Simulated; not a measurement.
# YS: stress in a strained cell

Aim: deform YS (equal xx and yy strain of -2 %) and compute stress, forces and field gradients with LAPW, PAW and all-electron datasets made for the crystal.

Computed with an electronic-structure code (DFT LDA, scalar-relativistic, unless a step's input says otherwise).

### 1 The starting structure

The structure is cubic, space group Fm-3m (No. 225). The conventional cell has a = 5.487 Å, b = 5.487 Å, c = 5.487 Å, α = 90.00°, β = 90.00°, γ = 90.00°. Y (site symmetry m-3m) is surrounded by 6 S at 2.74 Å. S (site symmetry m-3m) is surrounded by 6 Y at 2.74 Å.

Structure file:

```
Y S
1.0
     0.00000    2.74365    2.74365
     2.74365    0.00000    2.74365
     2.74365    2.74365    0.00000
Y S
1 1
Direct
  0.50000 0.50000 0.50000
  0.00000 0.00000 0.00000
```

Atoms are numbered in the order of the input: Y1, S2.

### 2 After the deformation

Space group Fm-3m before, I4/mmm after.

### 3 Full-potential LAPW

The input, input.yaml:

```yaml
crystal:
  lattice:
    - [0.0, 2.688777, 2.74365]
    - [2.688777, 0.0, 2.74365]
    - [2.688777, 2.688777, 0.0]
  atoms:
    - { symbol: "Y", position: [0.5, 0.5, 0.5] }
    - { symbol: S, position: [0.0, 0.0, 0.0] }
kpoints:
  mp_grid: { grid: [8, 8, 8] }
  band_path:
    path:
      - [0.0, 0.0, 0.0]
      - [0.0, 0.5, 0.5]
      - [0.25, 0.75, 0.5]
      - [0.0, 0.5, 0.0]
      - [0.0, 0.0, 0.0]
      - [0.5, 0.5, 0.0]
      - [0.37005, 0.62995, 0.0]
      - [-0.37005, 0.37005, 0.0]
      - [0.0, 0.0, 0.0]
    npoints: 5
scf:
  occupations: { method: fermi_dirac, width: 0.01 }
hamiltonian:
  xc: lda
  pseudopotentials: { kind: all_electron, lapw: { basis_error: 0.00025 } }
output:
  forces: true
  stress: true
  eigenvalues: true
```

Run with:

```sh
$ dft run input.yaml --threads 1 --pin off --max-ram 3072MiB --backend cpu --events-out ev --progress --plain --runs-dir out
```

The program printed, cut to the lines that bear on the results:

```text
LAPW: plane waves up to 7.768 Å⁻¹, error target 2.5e-4 eV per atom; small_component_spin mean_spin; S in spheres of 1.236 Å, 14 of its electrons in bands, Dirac shells []; Y in spheres of 1.452 Å, 29 of its electrons in bands, Dirac shells []
[...]
Pseudopotentials: kind: all_electron
Pseudopotential: Y, LAPW, valence charge 29, Koelling and Harmon's equation, gaussian nucleus
Pseudopotential: S, LAPW, valence charge 14, Koelling and Harmon's equation, gaussian nucleus
Functional definition: SPW92
[...]
Crystal: 2 atoms, lattice volume = 39.671 Å³
Basis set: ecut = 229.92861776064865 eV, 331 PW (Γ), exchange–correlation at level 2
Bands: 26, of which v1, the nominal top of the filled ones, is band 22 counted from 1 (21 counted from 0)
Symmetry: 16 space group operations
Space group: I4/mmm (ITA 139), of the structure as read, at distance tolerance 3.4e-5 Å
k-points: 59 of 512
[...]
SCF iter   1: F=—  HF=-102851.173398 eV  |F-HF|=—  |Δ(HF+E_count)|=         —  Δρ=2.81e-2  dr2=5.90e-1  ethr=1.37e-3  ⟨swp⟩=2.0  Hψ=9715  notcnv=0
[...]
the basis was enlarged: its passes take 42.7 KiB over the memory plan, 1 of 1 planned eigensolver slots
[...]
SCF iter   6: F=-102850.965677 eV  HF=-102850.965677 eV  |F-HF|=2.20e-8  |Δ(HF+E_count)|=   2.19e-7  Δρ=1.01e-5  dr2=1.90e-8  ethr=2.65e-9  ⟨swp⟩=2.1  Hψ=4705  notcnv=0
[...]
NSCF: frozen V_eff on 41 k-points
SCF converged after 6 iterations
Free energy (F): -102850.965677 eV
[...]
E sigma→0 (E₀):  -102850.965373 eV
Entropy (-TS):   -0.000608 eV (-0.304 meV/atom)
Fermi energy:    14.320750 eV
[...]
--- Forces (eV/Å), atoms counted from 1 ---
  atom   1  Y      0.00000000     0.00000000    -0.00000000
  atom   2  S     -0.00000000     0.00000000     0.00000000
[...]
--- Stress (GPa, compression-positive) ---
        2.128249       0.000000       0.000000
        0.000000       2.128249      -0.000000
        0.000000      -0.000000      -2.870303
  P = ⅓ Tr σ = 0.4621 GPa (4.621 kbar)
--- Band table (eV; the first three rows and the last of 59) ---
[...]
```

Run time: 14 s. Hardware: 1 thread of Intel Xeon Platinum 8488C (Sapphire Rapids), shared host; peak memory 0.4 GiB.

Result: pressure 0.46 GPa; no gap.

### 4 PAW on the default files

The input, input.yaml:

```yaml
crystal:
  lattice:
    - [0.0, 2.688777, 2.74365]
    - [2.688777, 0.0, 2.74365]
    - [2.688777, 2.688777, 0.0]
  atoms:
    - { symbol: "Y", position: [0.5, 0.5, 0.5] }
    - { symbol: S, position: [0.0, 0.0, 0.0] }
kpoints:
  mp_grid: { grid: [8, 8, 8] }
scf:
  occupations: { method: fermi_dirac, width: 0.01 }
hamiltonian:
  xc: lda
  pseudopotentials: { kind: paw }
output:
  forces: true
  stress: true
  eigenvalues: true
  efg: { contact_densities: true }
```

Run with:

```sh
$ dft run input.yaml --threads 1 --pin off --max-ram 3072MiB --backend cpu --events-out ev --progress --plain --runs-dir out
```

The program printed, cut to the lines that bear on the results:

```text
Y: output.efg is read without spin–orbit coupling, which moves field gradients at and beside such atoms by some per cent and up to a factor of two; PAW files take it under magnetization.noncollinear and magnetization.spin_orbit
[...]
Pseudopotentials: kind: paw
Pseudopotential: Y, paw, valence charge 11, recommended cutoff 420 eV (normal)
Pseudopotential: S, paw, valence charge 6, recommended cutoff 420 eV (normal)
Functional definition: SPW92
[...]
Crystal: 2 atoms, lattice volume = 39.671 Å³
Basis set: ecut = 420 eV, 757 PW (Γ)
Bands: 13, of which v1, the nominal top of the filled ones, is band 9 counted from 1 (8 counted from 0)
Symmetry: 16 space group operations
Space group: I4/mmm (ITA 139), of the structure as read, at distance tolerance 3.4e-5 Å
k-points: 59 of 512
[...]
Fermi energy:    12.680006 eV
[...]
--- Forces (eV/Å), atoms counted from 1 ---
  atom   1  Y      0.00000000     0.00000000    -0.00000000
  atom   2  S      0.00000000    -0.00000000     0.00000000
[...]
--- Stress (GPa, compression-positive) ---
        2.110217       0.000000       0.000000
        0.000000       2.110217       0.000000
        0.000000       0.000000      -2.884729
  P = ⅓ Tr σ = 0.4452 GPa (4.452 kbar)
--- PAW observables at the nuclei: V_zz in 10²¹ V/m², potentials from the cell's mean, atoms counted from 1 ---
  atom   1  Y  V_zz =    +2.452535   η = 0.0000   by run symmetry: allowed
            electrostatic potential = -5718.014593 V   contact ρ = 441918.343722 e/Å³
  atom   2  S  V_zz =    +0.931865   η = 0.0000   by run symmetry: allowed
            electrostatic potential = -1638.292115 V   contact ρ = 19600.128621 e/Å³
--- Band table (eV; the first three rows and the last of 59) ---
  k-point 0: bands = ["-30.3686", "-10.3533", "-10.3529", "-10.3529", "-2.4438", "9.3218", "9.3931", "9.3931", "12.3269", "12.5201", "12.5201", "13.2328", "13.3931"]
[...]
```

It took 3 s on 1 thread of Intel Xeon Platinum 8488C (Sapphire Rapids), shared host; peak memory 0.4 GiB.

In short: pressure 0.45 GPa; no gap; Vzz Y1 2.45 (η = 0.00), S2 0.93 (η = 0.00) (10²¹ V/m²).

### 5 All-electron PAW on datasets made for the crystal

Changes to input.yaml since step 4:

```diff
@@ -14,3 +14,3 @@
   xc: lda
-  pseudopotentials: { kind: paw }
+  pseudopotentials: { kind: all_electron, datasets: crystal }
 output:
```

Run with:

```sh
$ dft run input.yaml --threads 1 --pin off --max-ram 3072MiB --backend cpu --events-out ev --progress --plain --runs-dir out
```

The program printed, cut to the lines that bear on the results:

```text
[...]
band count auto-derived: 15 (N_el = 17.0; filled up to band 9; 13 by the electrons, moments and atoms)
Y: output.efg is read without spin–orbit coupling, which moves field gradients at and beside such atoms by some per cent and up to a factor of two; PAW files take it under magnetization.noncollinear and magnetization.spin_orbit
[...]
Pseudopotentials: kind: all_electron
Pseudopotential: Y, paw, valence charge 11, recommended cutoff 240 eV (normal), Koelling and Harmon's equation, gaussian nucleus
Pseudopotential: S, paw, valence charge 6, recommended cutoff 240 eV (normal), Koelling and Harmon's equation, gaussian nucleus
Functional definition: SPW92
[...]
Crystal: 2 atoms, lattice volume = 39.671 Å³
Basis set: ecut = 240 eV, 331 PW (Γ)
Bands: 15, of which v1, the nominal top of the filled ones, is band 9 counted from 1 (8 counted from 0)
Symmetry: 16 space group operations
[...]
--- Forces (eV/Å), atoms counted from 1 ---
  atom   1  Y      0.00000000     0.00000000    -0.00000000
  atom   2  S     -0.00000000     0.00000000     0.00000000
[...]
--- Stress (GPa, compression-positive) ---
        2.128553       0.000000       0.000000
        0.000000       2.128553       0.000000
        0.000000       0.000000      -2.869613
  P = ⅓ Tr σ = 0.4625 GPa (4.625 kbar)
--- PAW observables at the nuclei: V_zz in 10²¹ V/m², potentials from the cell's mean, atoms counted from 1 ---
  atom   1  Y  V_zz =    +2.432276   η = 0.0000   by run symmetry: allowed
            electrostatic potential = -5713.862264 V   contact ρ = 441978.483517 e/Å³
  atom   2  S  V_zz =    +0.930814   η = 0.0000   by run symmetry: allowed
            electrostatic potential = -1634.956211 V   contact ρ = 19617.904741 e/Å³
--- Band table (eV; the first three rows and the last of 59) ---
  k-point 0: bands = ["-28.7278", "-8.7098", "-8.7096", "-8.7096", "-0.8024", "10.9619", "11.0332", "11.0332", "13.9676", "14.1609", "14.1609", "14.8736", "15.0339"]
[...]
```

Wall time 8.4 s (1 thread of Intel Xeon Platinum 8488C (Sapphire Rapids), shared host); peak memory 0.43 GiB.

This run gives: pressure 0.46 GPa; no gap; Vzz Y1 2.43 (η = 0.00), S2 0.93 (η = 0.00) (10²¹ V/m²).

### 6 Side by side

Stress (GPa, compression positive):

```
          method    xx    yy     zz    yz    xz    xy
            LAPW  2.13  2.13  -2.87  0.00  0.00  0.00
             PAW  2.11  2.11  -2.88  0.00  0.00  0.00
crystal datasets  2.13  2.13  -2.87  0.00  0.00  0.00
```

| method | pressure (GPa) | Vzz Y1 (10²¹ V/m²) | Vzz S2 (10²¹ V/m²) | SCF cycles, all passes |
| --- | --- | --- | --- | --- |
| LAPW | 0.46 | – | – | 6 |
| PAW | 0.45 | 2.45 | 0.93 | 6 |
| crystal datasets | 0.46 | 2.43 | 0.93 | 8 |

### 7 Outcome

| quantity | value |
| --- | --- |
| pressure | LAPW 0.46, PAW 0.45, crystal datasets 0.46 GPa |
| largest shear or deviatoric stress (LAPW) | 3.33 GPa |

What this shows: The largest part of the stress beyond the pressure is 3.33 GPa in size, in the zz component; the atoms are carried along and not relaxed. No run of the undeformed cell stands beside it, so the pressure holds what the given cell had before the change. PAW: stress within 0.02 GPa of LAPW. Crystal datasets: stress within 0.01 GPa of LAPW.
